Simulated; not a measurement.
# CuHO+ (doublet): correlated methods under varied settings

Aim: run CuHO+ (doublet) at one geometry under a spread of methods and options, and see what each costs and gives.

The runs use an electronic-structure code, Gaussian basis; the settings change from run to run.

21 further runs of the same task are left out: 3 for a known fault of the program, 8 that didn't finish, 10 set aside as unsound or not needed.

## 1. The system

The geometry is a PBE0/def2-TZVP stationary point (not a proven minimum) of the parent state, kept for this charge and spin.

3 atoms, charge 1, spin multiplicity 2.

Atoms are counted from 1 here; the program's logs count them from 0.

Bond lengths: Cu1–O2 1.785 Å, O2–H3 0.961 Å. Angles: Cu1–O2–H3 109.0°.

## 2. HF/6-31G*

in.yaml

```yaml
crystal:
  periodic: [false, false, false]
  atoms:
    - {symbol: Cu, position_ang: [0.000000, 0.014661, 0.380674]}
    - {symbol: O, position_ang: [0.000000, -0.107274, -1.400192]}
    - {symbol: H, position_ang: [0.000000, 0.778503, -1.774019]}
basis:
  gaussian: {orbitals: "6-31G*"}
total_charge: 1
magnetization: {spin_polarized: true, initial_magnetization: 1}
hamiltonian: {xc: hf}
output: {orbitals: {seedname: orbitals}}
```

The run is started by

```bash
> dft run in.yaml --threads 1 --pin off --events-out ev --progress --plain --max-ram 2393MiB
```

The log of the run:

```text
Functional definition: HF
  name "HF"
  cite "Fock, Z. Phys. 61, 126 (1930) doi:10.1007/BF01340294"
  parent pbe
  exchange = exact_x
  correlation = 0
487 factors; integrals over basis functions are off by at most 1.0e-3 eV
mean field evaluation 1: about -46623.3173 eV, gradient 7.4e1 eV
mean field evaluation 2: about -46623.3337 eV, gradient 7.4e1 eV
mean field evaluation 4: about -46634.0396 eV, gradient 5.7e0 eV
mean field evaluation 8: about -46634.1923 eV, gradient 6.7e-1 eV
mean field evaluation 16: about -46634.2078 eV, gradient 7.7e-5 eV
mean field evaluation 32: about -46635.1189 eV, gradient 2.5e-1 eV
mean field evaluation 64: about -46623.7075 eV, gradient 7.4e1 eV
mean field evaluation 96: about -46634.9968 eV, gradient 2.8e-1 eV
mean field evaluation 128: about -46634.9176 eV, gradient 4.6e-1 eV
mean field evaluation 160: about -46634.8179 eV, gradient 1.1e0 eV
mean field evaluation 192: about -46633.6188 eV, gradient 5.0e-1 eV
mean field evaluation 224: about -46629.8047 eV, gradient 3.7e1 eV
mean field evaluation 256: about -46633.7481 eV, gradient 2.1e0 eV
mean field evaluation 288: about -46628.2127 eV, gradient 3.5e1 eV
mean field evaluation 320: about -46633.4601 eV, gradient 1.0e0 eV
mean field evaluation 352: about -46633.5919 eV, gradient 3.0e0 eV
mean field evaluation 384: about -46633.6457 eV, gradient 4.2e-1 eV
mean field evaluation 416: about -46631.1685 eV, gradient 6.4e0 eV
mean field evaluation 448: about -46631.5362 eV, gradient 6.3e0 eV
mean field evaluation 480: about -46634.8544 eV, gradient 3.4e-6 eV
mean field -46635.12083984 eV, -1713.8090804439 hartree, gradient 6.2e-6 eV, S^2 0.760000; 6 other end points of the search recorded, 0 dependent functions left out
reference -46635.12083984 eV, -1713.8090804439 hartree; 19, 18 occupied and 34, 35 virtual orbitals, 487 factors
Total energy: -46635.12083984 eV, -1713.8090804439 hartree
```

It took 4.4 s on 1 thread of Arm Neoverse V2, shared host.

From the report: ⟨S²⟩ of the determinant 0.760 (pure doublet: 0.75).

## 3. CCSD on ROHF/STO-3G

in.yaml

```yaml
crystal:
  periodic: [false, false, false]
  atoms:
    - {symbol: Cu, position_ang: [0.000000, 0.014661, 0.380674]}
    - {symbol: O, position_ang: [0.000000, -0.107274, -1.400192]}
    - {symbol: H, position_ang: [0.000000, 0.778503, -1.774019]}
basis:
  gaussian: {orbitals: STO-3G}
total_charge: 1
magnetization: {spin_polarized: false, initial_magnetization: 1}
correlation: {method: ccsd, electrons: outside_noble_gas, diis_vectors: 4}
```

The command is unchanged.

The log of the run, cut to the lines that bear on the results:

```text
Functional definition: HF
  name "HF"
  cite "Fock, Z. Phys. 61, 126 (1930) doi:10.1007/BF01340294"
  parent pbe
[...]
234 factors; integrals over basis functions are off by at most 9.6e-4 eV
[...]
a density is far from that of the atoms, so the factors are made again for it
252 factors; integrals over basis functions are off by at most 2.0e-5 eV
[...]
mean field -46110.99698587 eV, -1694.5478840743 hartree, gradient 2.8e-6 eV, S^2 0.750000; 30 other end points of the search recorded, 0 dependent functions left out
[...]
determinant -46110.99698587 eV, -1694.5478840743 hartree, with singles and doubles -46116.62758166 eV, -1694.7548046531 hartree
determinant -46110.99674118 eV, -1694.5478750823 hartree, with singles and doubles -46116.62704901 eV, -1694.7547850784 hartree
determinant -46110.20121852 eV, -1694.5186401637 hartree, with singles and doubles -46116.42778641 eV, -1694.7474623129 hartree
[...]
determinant -46110.20121852 eV, -1694.5186401637 hartree, with singles and doubles -46117.42695647 eV, -1694.7841811355 hartree
unrestricted determinant -46115.00744605 eV, -1694.6952657675 hartree, S^2 1.8710
10 core orbitals not correlated: weight in the atoms' cores, before any rotation towards them, 0.993 or more for the frozen orbitals, at most 0.002 for the correlated occupied ones
reference -46110.20121852 eV, -1694.5186401637 hartree; 9, 8 occupied and 5, 6 virtual orbitals, 252 factors
second order -3.59384416 eV of doubles, -0.02661731 eV of singles
cycle   1  -3.80266628 eV  change   -5.0e-1 eV  update   2.3e-1
[...]
the amplitudes didn't converge, or were refused; trying again from the screening CCSD amplitudes
[...]
cycle   2  -7.22574567 eV  change    1.1e-6 eV  update   7.6e-6
WARN: the results are in doubt because among natural orbitals the method converges to other amplitudes
Total energy: -46117.42696419 eV, -1694.7841814193 hartree
In doubt: among natural orbitals the method converges to other amplitudes
```

It took 22 s on 1 thread of Arm Neoverse V2, shared host.

From the report: correlation -7.2257 eV; T1 0.301; largest double amplitude 0.51. Mind the lines of doubt at the end of the log.

## 4. MP2 on UHF/6-31G*

in.yaml

```yaml
crystal:
  periodic: [false, false, false]
  atoms:
    - {symbol: Cu, position_ang: [0.000000, 0.014661, 0.380674]}
    - {symbol: O, position_ang: [0.000000, -0.107274, -1.400192]}
    - {symbol: H, position_ang: [0.000000, 0.778503, -1.774019]}
basis:
  gaussian: {orbitals: "6-31G*", fitting: {mean_field: def2-universal-jkfit}}
total_charge: 1
magnetization: {spin_polarized: true, initial_magnetization: 1}
correlation: {method: mp2, electrons: outside_noble_gas}
accuracy: high
scf: {lower_state_search: full}
output: {forces: true}
```

Launched as before.

The log of the run, cut to the lines that bear on the results:

```text
Functional definition: HF
  name "HF"
  cite "Fock, Z. Phys. 61, 126 (1930) doi:10.1007/BF01340294"
  parent pbe
[...]
359 factors; integrals over basis functions are off by at most 2.5e-1 eV
[...]
mean field -46635.11560495 eV, -1713.8088880654 hartree, gradient 1.6e-8 eV, S^2 0.760006; 30 other end points of the search recorded, 0 dependent functions left out
10 core orbitals not correlated: weight in the atoms' cores, before any rotation towards them, 1.000 or more for the frozen orbitals, at most 0.000 for the correlated occupied ones
reference -46635.11560495 eV, -1713.8088880654 hartree; 9, 8 occupied and 34, 35 virtual orbitals, 359 factors
second order -10.75820628 eV of doubles, -0.00000000 eV of singles
[...]
Total energy: -46645.87381123 eV, -1714.2042448540 hartree
Atom 0 at     0.000000     0.014661     0.380674 Å, force     0.000000    -0.325019    -1.846871 eV/Å
Atom 1 at     0.000000    -0.107274    -1.400192 Å, force    -0.000000    -0.462850     2.578595 eV/Å
Atom 2 at     0.000000     0.778503    -1.774019 Å, force     0.000000     0.787869    -0.731723 eV/Å
Dipole moment:     0.000000     0.349841     0.972701 e Å
```

Run time: 12 s. Hardware: 1 thread of Arm Neoverse V2, shared host.

From the report: ⟨S²⟩ of the determinant 0.760 (pure doublet: 0.75).

## 5. CASCI(5,6)/STO-3G

in.yaml

```yaml
crystal:
  periodic: [false, false, false]
  atoms:
    - {symbol: Cu, position_ang: [0.000000, 0.014661, 0.380674]}
    - {symbol: O, position_ang: [0.000000, -0.107274, -1.400192]}
    - {symbol: H, position_ang: [0.000000, 0.778503, -1.774019]}
basis:
  gaussian: {orbitals: STO-3G}
total_charge: 1
magnetization: {spin_polarized: false, initial_magnetization: 1}
correlation: {active_space: {window: {electrons: 5, orbitals: 6}, fixed_orbitals: true}}
output: {forces: true}
```

Launched as before.

The log of the run, cut to the lines that bear on the results:

```text
Functional definition: HF
  name "HF"
  cite "Fock, Z. Phys. 61, 126 (1930) doi:10.1007/BF01340294"
  parent pbe
[...]
234 factors; integrals over basis functions are off by at most 9.6e-4 eV
[...]
a density is far from that of the atoms, so the factors are made again for it
252 factors; integrals over basis functions are off by at most 2.0e-5 eV
[...]
mean field -46110.99698587 eV, -1694.5478840743 hartree, gradient 2.8e-6 eV, S^2 0.750000; 21 other end points of the search recorded, 0 dependent functions left out
reference -46110.99698587 eV, -1694.5478840743 hartree; 19, 18 occupied and 5, 6 virtual orbitals, 252 factors
state -46114.25889619 eV, -1694.6677570675 hartree
[...]
Total energy: -46114.25889619 eV, -1694.6677570675 hartree
Atom 0 at     0.000000     0.014661     0.380674 Å, force     0.000000    -0.590214    -0.260021 eV/Å
Atom 1 at     0.000000    -0.107274    -1.400192 Å, force    -0.000000    -0.763738     1.982271 eV/Å
Atom 2 at     0.000000     0.778503    -1.774019 Å, force    -0.000000     1.353952    -1.722250 eV/Å
Dipole moment:     0.000000     0.237212     0.286739 e Å
```

Run time: 4 s. Hardware: 1 thread of Arm Neoverse V2, shared host.

From the report: 150 determinants; active occupations 1.98, 1.34, 1.00, 0.66, 0.03, 0.00.

## 6. CCSD(T) on ROHF/def2-mTZVP

in.yaml

```yaml
crystal:
  periodic: [false, false, false]
  atoms:
    - {symbol: Cu, position_ang: [0.000000, 0.014661, 0.380674]}
    - {symbol: O, position_ang: [0.000000, -0.107274, -1.400192]}
    - {symbol: H, position_ang: [0.000000, 0.778503, -1.774019]}
basis:
  gaussian: {orbitals: def2-mTZVP}
total_charge: 1
magnetization: {spin_polarized: false, initial_magnetization: 1}
correlation: {method: ccsd_t, electrons: outside_noble_gas}
scf: {lower_state_search: off}
```

Same command.

The log of the run, cut to the lines that bear on the results:

```text
Functional definition: HF
  name "HF"
  cite "Fock, Z. Phys. 61, 126 (1930) doi:10.1007/BF01340294"
  parent pbe
[...]
614 factors; integrals over basis functions are off by at most 1.1e-3 eV
[...]
mean field -46643.30237478 eV, -1714.1097463072 hartree, gradient 1.9e-6 eV, S^2 0.750000; 0 other end points of the search recorded, 0 dependent functions left out
10 core orbitals not correlated: weight in the atoms' cores, before any rotation towards them, 1.000 or more for the frozen orbitals, at most 0.000 for the correlated occupied ones
reference -46643.30237478 eV, -1714.1097463072 hartree; 9, 8 occupied and 41, 42 virtual orbitals, 614 factors
second order -12.39221545 eV of doubles, -0.08439237 eV of singles
cycle   1  -10.70637168 eV  change     1.8e0 eV  update   1.6e-1
[...]
cycle  18  -11.74811202 eV  change   -7.3e-6 eV  update   5.0e-6
perturbative correction -0.36513694 eV, -0.0134185349 hartree
Total energy: -46655.41562373 eV, -1714.5548999955 hartree
Checks for a lower state left out: stability, starts, cluster_reference, orbital_swaps, neighbouring_geometries, increment
```

Wall time 2.5 s (1 thread of Arm Neoverse V2, shared host).

From the report: correlation -12.1132 eV; T1 0.061; largest double amplitude 0.05.

## 7. NEVPT4(SD)(5,6)/STO-3G

Edit in.yaml of step 6 so:

```diff
@@ -7,6 +7,5 @@
 basis:
-  gaussian: {orbitals: def2-mTZVP}
+  gaussian: {orbitals: STO-3G}
 total_charge: 1
 magnetization: {spin_polarized: false, initial_magnetization: 1}
-correlation: {method: ccsd_t, electrons: outside_noble_gas}
-scf: {lower_state_search: off}
+correlation: {method: fic_nevpt4_sd, electrons: valence, active_space: {window: {electrons: 5, orbitals: 6}}}
```

Same command.

The log of the run, cut to the lines that bear on the results:

```text
Functional definition: HF
  name "HF"
  cite "Fock, Z. Phys. 61, 126 (1930) doi:10.1007/BF01340294"
  parent pbe
[...]
234 factors; integrals over basis functions are off by at most 9.6e-4 eV
[...]
a density is far from that of the atoms, so the factors are made again for it
252 factors; integrals over basis functions are off by at most 2.0e-5 eV
[...]
mean field -46110.99698587 eV, -1694.5478840743 hartree, gradient 2.8e-6 eV, S^2 0.750000; 21 other end points of the search recorded, 0 dependent functions left out
reference -46110.99698587 eV, -1694.5478840743 hartree; 19, 18 occupied and 5, 6 virtual orbitals, 252 factors
state -46115.55328009 eV, -1694.7153247985 hartree
state -46115.55328009 eV, -1694.7153247985 hartree; corrected -46117.47019708 eV, -1694.7857701985 hartree
state -46111.41849204 eV, -1694.5633741403 hartree
state -46111.41849204 eV, -1694.5633741403 hartree; corrected -46113.59751925 eV, -1694.6434519134 hartree
state -46115.55328009 eV, -1694.7153247985 hartree; corrected -46117.47019708 eV, -1694.7857701985 hartree
Total energy: -46117.47019708 eV, -1694.7857701985 hartree
```

Wall time 14 s (1 thread of Arm Neoverse V2, shared host).

From the report: 150 determinants; active occupations 1.91, 1.01, 1.00, 0.99, 0.07, 0.02.

## 8. MP2 on UHF/6-31G

in.yaml

```yaml
crystal:
  periodic: [false, false, false]
  atoms:
    - {symbol: Cu, position_ang: [0.000000, 0.014661, 0.380674]}
    - {symbol: O, position_ang: [0.000000, -0.107274, -1.400192]}
    - {symbol: H, position_ang: [0.000000, 0.778503, -1.774019]}
basis:
  gaussian: {orbitals: 6-31G, fitting: {mean_field: def2-universal-jkfit}}
total_charge: 1
magnetization: {spin_polarized: true, initial_magnetization: 1}
correlation: {method: mp2, electrons: outside_noble_gas}
accuracy: high
output: {forces: true}
```

Same command.

The log of the run, cut to the lines that bear on the results:

```text
Functional definition: HF
  name "HF"
  cite "Fock, Z. Phys. 61, 126 (1930) doi:10.1007/BF01340294"
  parent pbe
[...]
359 factors; integrals over basis functions are off by at most 2.1e-2 eV
[...]
mean field -46634.32675259 eV, -1713.7798982758 hartree, gradient 9.8e-9 eV, S^2 0.763167; 25 other end points of the search recorded, 0 dependent functions left out
10 core orbitals not correlated: weight in the atoms' cores, before any rotation towards them, 1.000 or more for the frozen orbitals, at most 0.000 for the correlated occupied ones
reference -46634.32675259 eV, -1713.7798982758 hartree; 9, 8 occupied and 21, 22 virtual orbitals, 359 factors
second order -8.22174889 eV of doubles, -0.00000000 eV of singles
[...]
Total energy: -46642.54850148 eV, -1714.0820419746 hartree
Atom 0 at     0.000000     0.014661     0.380674 Å, force    -0.000000    -0.513454    -0.929682 eV/Å
Atom 1 at     0.000000    -0.107274    -1.400192 Å, force     0.000000    -0.467010     2.247797 eV/Å
Atom 2 at     0.000000     0.778503    -1.774019 Å, force    -0.000000     0.980464    -1.318115 eV/Å
Dipole moment:    -0.000000     0.403877     1.038485 e Å
```

It took 7 s on 1 thread of Arm Neoverse V2, shared host.

From the report: ⟨S²⟩ of the determinant 0.763 (pure doublet: 0.75).

## 9. All runs side by side

 † marks a result that the program doubts.

| level | correlated | functions | energy (eV) | time |
| --- | --- | --- | --- | --- |
| HF/6-31G* |  | 53 | -46635.1208 | 4.4 s |
| CCSD on ROHF/STO-3G † | outside noble gas | 24 | -46117.4270 | 22 s |
| MP2 on UHF/6-31G* | outside noble gas | 53 | -46645.8738 | 12 s |
| CASCI(5,6)/STO-3G |  | 24 | -46114.2589 | 4 s |
| CCSD(T) on ROHF/def2-mTZVP | outside noble gas | 60 | -46655.4156 | 2.5 s |
| NEVPT4(SD)(5,6)/STO-3G | valence | 24 | -46117.4702 | 14 s |
| MP2 on UHF/6-31G | outside noble gas | 40 | -46642.5485 | 7 s |

## 10. Results

| quantity | value |
| --- | --- |
| runs | 7 |
| quickest | CCSD(T) on ROHF/def2-mTZVP, 2.5 s |
| slowest | CCSD on ROHF/STO-3G †, 22 s |

What this shows: Total energies in different bases, with other cores or another treatment of relativity can't be set against each other. CCSD on ROHF/STO-3G † took 9 times as long as CCSD(T) on ROHF/def2-mTZVP; the jobs differ in more than the method.
